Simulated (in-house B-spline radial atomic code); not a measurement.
# Po⁶⁺: excited configurations

Aim: the energies of several excited configurations of Po⁶⁺ above a reference configuration, each from its own self-consistent run.

Program: in-house B-spline radial atomic code version 1. Level of theory: Dirac-Hartree-Fock, average of configuration, Fermi nucleus, basis-set limit. These are calculated values, not measurements, unless marked.

## (1) The system

- element: polonium (Z = 84)
- charge: +6
- electrons: 78
- configuration: [Xe] 4f14 5d10
- Hamiltonian: Dirac-Coulomb
- nucleus: Fermi, rms radius 5.563 fm

Outer shells as boxes (Hund's rule):

[Xe] 4f14 5d10
```
[Xe] core
4f [↑↓][↑↓][↑↓][↑↓][↑↓][↑↓][↑↓]
5d [↑↓][↑↓][↑↓][↑↓][↑↓]
```

Settings of the run:

```ini
Z = 84
electrons = 78.0
configuration = [Xe] 4f14 5d10
hamiltonian = dirac
method = hf
spin_polarised = False
nucleus = fermi
rms_radius = 5.5628
mass_number = 209
atomic_mass = 208.982430361
speed_of_light = 137.035999084
```

From the earlier run of the reference: total energy -22223.154283 hartree. Levels, eight at most:

```
orbital  occupation  energy (eV)  <r> (bohr)
  4d5/2           6      -564.84      0.4174
  4f5/2           6      -273.97      0.4244
  4f7/2           8      -267.81      0.4302
  5s1/2           2      -265.69      0.8187
  5p1/2           2      -215.60      0.8657
  5p3/2           4      -187.54      0.9439
  5d3/2           4      -112.75       1.110
  5d5/2           6      -108.96       1.143
```

## (2) Run with [Kr] 4d10 4f14 5s2 5p5 5d10 9d1

Changes to the settings of step 1:

```diff
@@ -2,3 +2,3 @@
 electrons = 78.0
-configuration = [Xe] 4f14 5d10
+configuration = [Kr] 4d10 4f14 5s2 5p5 5d10 9d1
 hamiltonian = dirac
```

The program writes no log. Results of the run, from its result record (rounded, main fields):

```text
{
  "status": "converged",
  "iterations": 10,
  "energy [hartree]": {"total": -22216.5211754, "kinetic": 26057.6894529, "nuclear": -56141.1702164, "coulomb": 8260.89326036, "exact_exchange": -393.93367231},
  "breit [hartree]": {"gaunt": 30.17914, "retardation": -3.197673, "frequency_dependence": -0.6356527},
  "qed [hartree]": {"self_energy": 23.12046, "uehling": -5.064334, "wichmann_kroll": 0.2408031},
  "total_with_corrections [hartree]": -22171.8439017,
  "orbitals [hartree, bohr; first row names the columns]": [
    ["name", "occ", "eps", "<r>"],
    ["1s1/2", 2.0, -3448.2107, 0.015539],
    ["2s1/2", 2.0, -630.75514, 0.064644],
    ["2p1/2", 2.0, -605.34033, 0.052984],
    ["2p3/2", 4.0, -514.93263, 0.062114],
    ["3s1/2", 2.0, -158.33803, 0.16787],
    ["3p1/2", 2.0, -146.90158, 0.1587],
    ["3p3/2", 4.0, -126.34161, 0.17522],
    ["3d3/2", 4.0, -107.88168, 0.15222],
    ["3d5/2", 6.0, -103.57809, 0.15722],
    ["4s1/2", 2.0, -40.864362, 0.36972],
    ["4p1/2", 2.0, -35.834813, 0.37081],
    ["4p3/2", 4.0, -30.665049, 0.40403],
    ["4d3/2", 4.0, -22.503575, 0.40631],
    ["4d5/2", 6.0, -21.529, 0.41705],
    ["4f5/2", 6.0, -10.837441, 0.42349],
    ["4f7/2", 8.0, -10.61107, 0.42927],
    ["5s1/2", 2.0, -10.384095, 0.8133],
    ["5p1/2", 1.6667, -8.5964957, 0.85806],
    ["5p3/2", 3.3333, -7.5502112, 0.933],
    ["5d3/2", 4.0, -4.7313075, 1.0856],
    ["5d5/2", 6.0, -4.5834137, 1.116],
    ["9d3/2", 0.4, -0.53145782, 9.5231],
    ["9d5/2", 0.6, -0.52738148, 9.5999]
  ],
  "sum_r [bohr^k]": {"-1": 668.4183, "1": 43.39501, "2": 129.1015},
  "energy_minus_base [hartree]": 6.63310765,
  "energy_minus_base_with_corrections [hartree]": 6.62131798
}
```

Run time: 1.6 s. Hardware: 1 thread, shared host.

energy_minus_base is the energy less that of the reference run.

## (3) Run with [Kr] 4d10 4f14 5s2 5p5 5d10 7d1

Changes to the settings of step 2:

```diff
@@ -2,3 +2,3 @@
 electrons = 78.0
-configuration = [Kr] 4d10 4f14 5s2 5p5 5d10 9d1
+configuration = [Kr] 4d10 4f14 5s2 5p5 5d10 7d1
 hamiltonian = dirac
```

From the record:

```text
{
  "status": "converged",
  "iterations": 10,
  "energy [hartree]": {"total": -22217.0672946, "kinetic": 26058.2321763, "nuclear": -56152.1572156, "coulomb": 8270.80705288, "exact_exchange": -393.949308262},
  "breit [hartree]": {"gaunt": 30.17928, "retardation": -3.197699, "frequency_dependence": -0.6356499},
  "qed [hartree]": {"self_energy": 23.12044, "uehling": -5.064329, "wichmann_kroll": 0.2408029},
  "total_with_corrections [hartree]": -22172.3899227,
  "orbitals [hartree, bohr; first row names the columns]": [
    ["name", "occ", "eps", "<r>"],
    ["1s1/2", 2.0, -3448.0797, 0.015539],
    ["2s1/2", 2.0, -630.62427, 0.064644],
    ["2p1/2", 2.0, -605.20941, 0.052984],
    ["2p3/2", 4.0, -514.80176, 0.062114],
    ["3s1/2", 2.0, -158.20796, 0.16787],
    ["3p1/2", 2.0, -146.77145, 0.1587],
    ["3p3/2", 4.0, -126.21158, 0.17522],
    ["3d3/2", 4.0, -107.75153, 0.15222],
    ["3d5/2", 6.0, -103.44797, 0.15722],
    ["4s1/2", 2.0, -40.735188, 0.36972],
    ["4p1/2", 2.0, -35.705674, 0.37081],
    ["4p3/2", 4.0, -30.536019, 0.40403],
    ["4d3/2", 4.0, -22.374661, 0.40632],
    ["4d5/2", 6.0, -21.400124, 0.41706],
    ["4f5/2", 6.0, -10.708512, 0.42352],
    ["4f7/2", 8.0, -10.482161, 0.4293],
    ["5s1/2", 2.0, -10.25763, 0.81341],
    ["5p1/2", 1.6667, -8.4704696, 0.85821],
    ["5p3/2", 3.3333, -7.4246965, 0.93323],
    ["5d3/2", 4.0, -4.6071971, 1.0863],
    ["5d5/2", 6.0, -4.459545, 1.1168],
    ["7d3/2", 0.4, -1.0823774, 4.5271],
    ["7d5/2", 0.6, -1.0705015, 4.5817]
  ],
  "sum_r [bohr^k]": {"-1": 668.5491, "1": 38.39526, "2": 50.04475},
  "energy_minus_base [hartree]": 6.08698842,
  "energy_minus_base_with_corrections [hartree]": 6.07529699
}
```

Wall time 1.4 s (1 thread, shared host).

## (4) Run with [Kr] 4d10 4f14 5s2 5p5 5d10 9g1

Changes to the settings of step 3:

```diff
@@ -2,3 +2,3 @@
 electrons = 78.0
-configuration = [Kr] 4d10 4f14 5s2 5p5 5d10 7d1
+configuration = [Kr] 4d10 4f14 5s2 5p5 5d10 9g1
 hamiltonian = dirac
```

From the record:

```text
{
  "status": "converged",
  "iterations": 10,
  "energy [hartree]": {"total": -22216.2988618, "kinetic": 26057.4684653, "nuclear": -56137.1060579, "coulomb": 8257.26606497, "exact_exchange": -393.927334295},
  "breit [hartree]": {"gaunt": 30.17904, "retardation": -3.197656, "frequency_dependence": -0.635654},
  "qed [hartree]": {"self_energy": 23.12048, "uehling": -5.064337, "wichmann_kroll": 0.2408032},
  "total_with_corrections [hartree]": -22171.6216553,
  "orbitals [hartree, bohr; first row names the columns]": [
    ["name", "occ", "eps", "<r>"],
    ["1s1/2", 2.0, -3448.2592, 0.015539],
    ["2s1/2", 2.0, -630.80353, 0.064644],
    ["2p1/2", 2.0, -605.38876, 0.052984],
    ["2p3/2", 4.0, -514.98102, 0.062114],
    ["3s1/2", 2.0, -158.38591, 0.16787],
    ["3p1/2", 2.0, -146.9495, 0.1587],
    ["3p3/2", 4.0, -126.38946, 0.17522],
    ["3d3/2", 4.0, -107.92961, 0.15222],
    ["3d5/2", 6.0, -103.626, 0.15722],
    ["4s1/2", 2.0, -40.911658, 0.36972],
    ["4p1/2", 2.0, -35.882092, 0.37081],
    ["4p3/2", 4.0, -30.712254, 0.40402],
    ["4d3/2", 4.0, -22.550718, 0.40631],
    ["4d5/2", 6.0, -21.576115, 0.41704],
    ["4f5/2", 6.0, -10.884595, 0.42347],
    ["4f7/2", 8.0, -10.658211, 0.42925],
    ["5s1/2", 2.0, -10.429818, 0.81325],
    ["5p1/2", 1.6667, -8.6420162, 0.85799],
    ["5p3/2", 3.3333, -7.5954884, 0.9329],
    ["5d3/2", 4.0, -4.7760629, 1.0854],
    ["5d5/2", 6.0, -4.6280764, 1.1158],
    ["9g7/2", 0.44444, -0.30663292, 15.636],
    ["9g9/2", 0.55556, -0.30672782, 15.63]
  ],
  "sum_r [bohr^k]": {"-1": 668.3699, "1": 49.45506, "2": 303.2577},
  "energy_minus_base [hartree]": 6.8554212,
  "energy_minus_base_with_corrections [hartree]": 6.84356439
}
```

It took 1.9 s on 1 thread, shared host.

## (5) [Kr] 4d9 4f14 5s2 5p6 5d10 9s1

Changes to the settings of step 4:

```diff
@@ -2,3 +2,3 @@
 electrons = 78.0
-configuration = [Kr] 4d10 4f14 5s2 5p5 5d10 9g1
+configuration = [Kr] 4d9 4f14 5s2 5p6 5d10 9s1
 hamiltonian = dirac
```

From the record:

```text
{
  "status": "converged",
  "iterations": 10,
  "energy [hartree]": {"total": -22203.0892325, "kinetic": 26046.0762336, "nuclear": -56083.8184555, "coulomb": 8226.49616654, "exact_exchange": -391.843177144},
  "breit [hartree]": {"gaunt": 30.16888, "retardation": -3.196337, "frequency_dependence": -0.6366652},
  "qed [hartree]": {"self_energy": 23.12568, "uehling": -5.065171, "wichmann_kroll": 0.240845},
  "total_with_corrections [hartree]": -22158.4174561,
  "orbitals [hartree, bohr; first row names the columns]": [
    ["name", "occ", "eps", "<r>"],
    ["1s1/2", 2.0, -3448.9302, 0.015539],
    ["2s1/2", 2.0, -631.49609, 0.064641],
    ["2p1/2", 2.0, -606.08506, 0.052981],
    ["2p3/2", 4.0, -515.67316, 0.062109],
    ["3s1/2", 2.0, -158.97084, 0.16783],
    ["3p1/2", 2.0, -147.54429, 0.15864],
    ["3p3/2", 4.0, -126.97083, 0.17514],
    ["3d3/2", 4.0, -108.52009, 0.15232],
    ["3d5/2", 6.0, -104.21254, 0.15732],
    ["4s1/2", 2.0, -41.292035, 0.36878],
    ["4p1/2", 2.0, -36.238006, 0.36943],
    ["4p3/2", 4.0, -31.033691, 0.40224],
    ["4d3/2", 3.6, -22.931971, 0.4068],
    ["4d5/2", 5.4, -21.948526, 0.41749],
    ["4f5/2", 6.0, -11.226406, 0.41867],
    ["4f7/2", 8.0, -10.99581, 0.42418],
    ["5s1/2", 2.0, -10.585341, 0.80695],
    ["5p1/2", 2.0, -8.7110069, 0.85031],
    ["5p3/2", 4.0, -7.6302052, 0.92459],
    ["5d3/2", 4.0, -4.7955949, 1.0677],
    ["5d5/2", 6.0, -4.6428396, 1.0978],
    ["9s1/2", 1.0, -0.7019865, 7.5267]
  ],
  "sum_r [bohr^k]": {"-1": 667.7355, "1": 41.52853, "2": 89.90879},
  "energy_minus_base [hartree]": 20.0650505,
  "energy_minus_base_with_corrections [hartree]": 20.0477635
}
```

Wall time 1.4 s (1 thread, shared host).

## (6) Run with [Kr] 4d10 4f14 5s2 5p5 5d10 7g1

Changes to the settings of step 5:

```diff
@@ -2,3 +2,3 @@
 electrons = 78.0
-configuration = [Kr] 4d9 4f14 5s2 5p6 5d10 9s1
+configuration = [Kr] 4d10 4f14 5s2 5p5 5d10 7g1
 hamiltonian = dirac
```

From the record:

```text
{
  "status": "converged",
  "iterations": 10,
  "energy [hartree]": {"total": -22216.4994815, "kinetic": 26057.6689994, "nuclear": -56142.0348833, "coulomb": 8261.79414039, "exact_exchange": -393.927738043},
  "breit [hartree]": {"gaunt": 30.17903, "retardation": -3.197654, "frequency_dependence": -0.635654},
  "qed [hartree]": {"self_energy": 23.12048, "uehling": -5.064337, "wichmann_kroll": 0.2408032},
  "total_with_corrections [hartree]": -22171.8222831,
  "orbitals [hartree, bohr; first row names the columns]": [
    ["name", "occ", "eps", "<r>"],
    ["1s1/2", 2.0, -3448.2005, 0.015539],
    ["2s1/2", 2.0, -630.74485, 0.064644],
    ["2p1/2", 2.0, -605.33007, 0.052984],
    ["2p3/2", 4.0, -514.92234, 0.062114],
    ["3s1/2", 2.0, -158.32716, 0.16787],
    ["3p1/2", 2.0, -146.89076, 0.1587],
    ["3p3/2", 4.0, -126.33071, 0.17522],
    ["3d3/2", 4.0, -107.87087, 0.15222],
    ["3d5/2", 6.0, -103.56726, 0.15722],
    ["4s1/2", 2.0, -40.852845, 0.36971],
    ["4p1/2", 2.0, -35.823278, 0.3708],
    ["4p3/2", 4.0, -30.65343, 0.40402],
    ["4d3/2", 4.0, -22.491892, 0.40631],
    ["4d5/2", 6.0, -21.517284, 0.41704],
    ["4f5/2", 6.0, -10.825772, 0.42347],
    ["4f7/2", 8.0, -10.599385, 0.42925],
    ["5s1/2", 2.0, -10.370847, 0.81325],
    ["5p1/2", 1.6667, -8.5830433, 0.858],
    ["5p3/2", 3.3333, -7.5365178, 0.93292],
    ["5d3/2", 4.0, -4.7172197, 1.0855],
    ["5d5/2", 6.0, -4.5692548, 1.1159],
    ["7g7/2", 0.44444, -0.50720918, 8.8595],
    ["7g9/2", 0.55556, -0.50739149, 8.8549]
  ],
  "sum_r [bohr^k]": {"-1": 668.4286, "1": 42.68092, "2": 116.0391},
  "energy_minus_base [hartree]": 6.65480152,
  "energy_minus_base_with_corrections [hartree]": 6.64293653
}
```

It took 1.6 s on 1 thread, shared host.

## (7) Run with [Xe] 4f14 5d9 7f1

Changes to the settings of step 6:

```diff
@@ -2,3 +2,3 @@
 electrons = 78.0
-configuration = [Kr] 4d10 4f14 5s2 5p5 5d10 7g1
+configuration = [Xe] 4f14 5d9 7f1
 hamiltonian = dirac
```

From the record:

```text
{
  "status": "converged",
  "iterations": 10,
  "energy [hartree]": {"total": -22219.8899545, "kinetic": 26062.2701545, "nuclear": -56162.9343464, "coulomb": 8275.32423228, "exact_exchange": -394.549994953},
  "breit [hartree]": {"gaunt": 30.19148, "retardation": -3.199492, "frequency_dependence": -0.6363515},
  "qed [hartree]": {"self_energy": 23.12206, "uehling": -5.064427, "wichmann_kroll": 0.2408097},
  "total_with_corrections [hartree]": -22175.201349,
  "orbitals [hartree, bohr; first row names the columns]": [
    ["name", "occ", "eps", "<r>"],
    ["1s1/2", 2.0, -3447.9657, 0.015539],
    ["2s1/2", 2.0, -630.54672, 0.064645],
    ["2p1/2", 2.0, -605.1284, 0.052985],
    ["2p3/2", 4.0, -514.72432, 0.062115],
    ["3s1/2", 2.0, -158.13983, 0.16787],
    ["3p1/2", 2.0, -146.7054, 0.15869],
    ["3p3/2", 4.0, -126.14505, 0.17521],
    ["3d3/2", 4.0, -107.68051, 0.15223],
    ["3d5/2", 6.0, -103.37699, 0.15722],
    ["4s1/2", 2.0, -40.673688, 0.36973],
    ["4p1/2", 2.0, -35.64644, 0.37055],
    ["4p3/2", 4.0, -30.477798, 0.40367],
    ["4d3/2", 4.0, -22.306878, 0.40691],
    ["4d5/2", 6.0, -21.332379, 0.41768],
    ["5s1/2", 2.0, -10.295637, 0.81506],
    ["5p1/2", 2.0, -8.4354353, 0.86032],
    ["5p3/2", 4.0, -7.3893207, 0.93628],
    ["4f5/2", 6.0, -10.644286, 0.42394],
    ["4f7/2", 8.0, -10.417745, 0.42973],
    ["5d3/2", 3.6, -4.6342839, 1.0894],
    ["5d5/2", 5.4, -4.4904116, 1.1201],
    ["7f5/2", 0.42857, -0.75114507, 6.1407],
    ["7f7/2", 0.57143, -0.74925231, 6.1616]
  ],
  "sum_r [bohr^k]": {"-1": 668.6774, "1": 39.85066, "2": 69.47593},
  "energy_minus_base [hartree]": 3.26432851,
  "energy_minus_base_with_corrections [hartree]": 3.26387066
}
```

Run time: 1.5 s. Hardware: 1 thread, shared host.

Radial density 4πr²n(r) and radial functions P(r) = rR(r):

```
r (bohr)      4πr²n    5d5/2    7f7/2
 0.00212      38.98   0.0001   0.0000
 0.00344      67.15   0.0003   0.0000
 0.00560      101.2   0.0011   0.0000
 0.00909      123.5   0.0042   0.0000
  0.0148      117.4   0.0150   0.0001
  0.0240      112.6   0.0484   0.0005
  0.0390      150.3   0.1344   0.0024
  0.0635      143.6   0.2891   0.0107
   0.103      134.9   0.3831   0.0373
   0.168      129.8   0.0793   0.0933
   0.272      91.23  -0.5001   0.1393
   0.443      78.46  -0.2677   0.0716
   0.720      29.45   0.7889  -0.1331
    1.17      15.28   1.0164  -0.2839
    1.90      1.407   0.3813  -0.0731
    3.09     0.1347   0.0340   0.3536
    5.02    0.05109   0.0003  -0.2232
    8.16     0.1423   0.0000  -0.3785
    13.3  0.0003383   0.0000  -0.0186
    21.6  3.666e-10   0.0000   0.0000
```

On the record's full grid the radial density has clear maxima near r = 0.012, 0.050, 0.13, 0.35, 6.4 bohr.

## (8) All configurations in order

| net move | configuration | energy above the reference (eV) | with Breit, QED, recoil (eV) | largest <r> (bohr) |
| --- | --- | --- | --- | --- |
| 5d → 7f | [Xe] 4f14 5d9 7f1 | 88.827 | 88.814 | 6.16 |
| 5p → 7d | [Kr] 4d10 4f14 5s2 5p5 5d10 7d1 | 165.64 | 165.32 | 4.58 |
| 5p → 9d | [Kr] 4d10 4f14 5s2 5p5 5d10 9d1 | 180.50 | 180.18 | 9.60 |
| 5p → 7g | [Kr] 4d10 4f14 5s2 5p5 5d10 7g1 | 181.09 | 180.76 | 8.86 |
| 5p → 9g | [Kr] 4d10 4f14 5s2 5p5 5d10 9g1 | 186.55 | 186.22 | 15.6 |
| 4d → 9s | [Kr] 4d9 4f14 5s2 5p6 5d10 9s1 | 546.00 | 545.53 | 7.53 |

Quantum defects of the promoted electron, δ = n − ζ/√(−2ε) with ζ = 7 and ε its orbital energy in hartree:

| promotion | δ |
| --- | --- |
| 5d → 7f | 1.285 |
| 5p → 7d | 2.227 |
| 5p → 9d | 2.195 |
| 5p → 7g | 0.051 |
| 5p → 9g | 0.062 |
| 4d → 9s | 3.092 |

What this shows: The lowest of them is 5d → 7f at 88.827 eV and the highest 4d → 9s at 546.00 eV. 5 of them lie more than 2 % above the ionisation threshold that Koopmans' theorem gives (108.96 eV), where such states can decay by emitting an electron. Of those tabulated, the defect is largest for 9s (3.09) and least for 7g (0.05): low angular momentum penetrates the core, high angular momentum stays outside it. These are averages over configurations, without correlation, not spectroscopic levels.
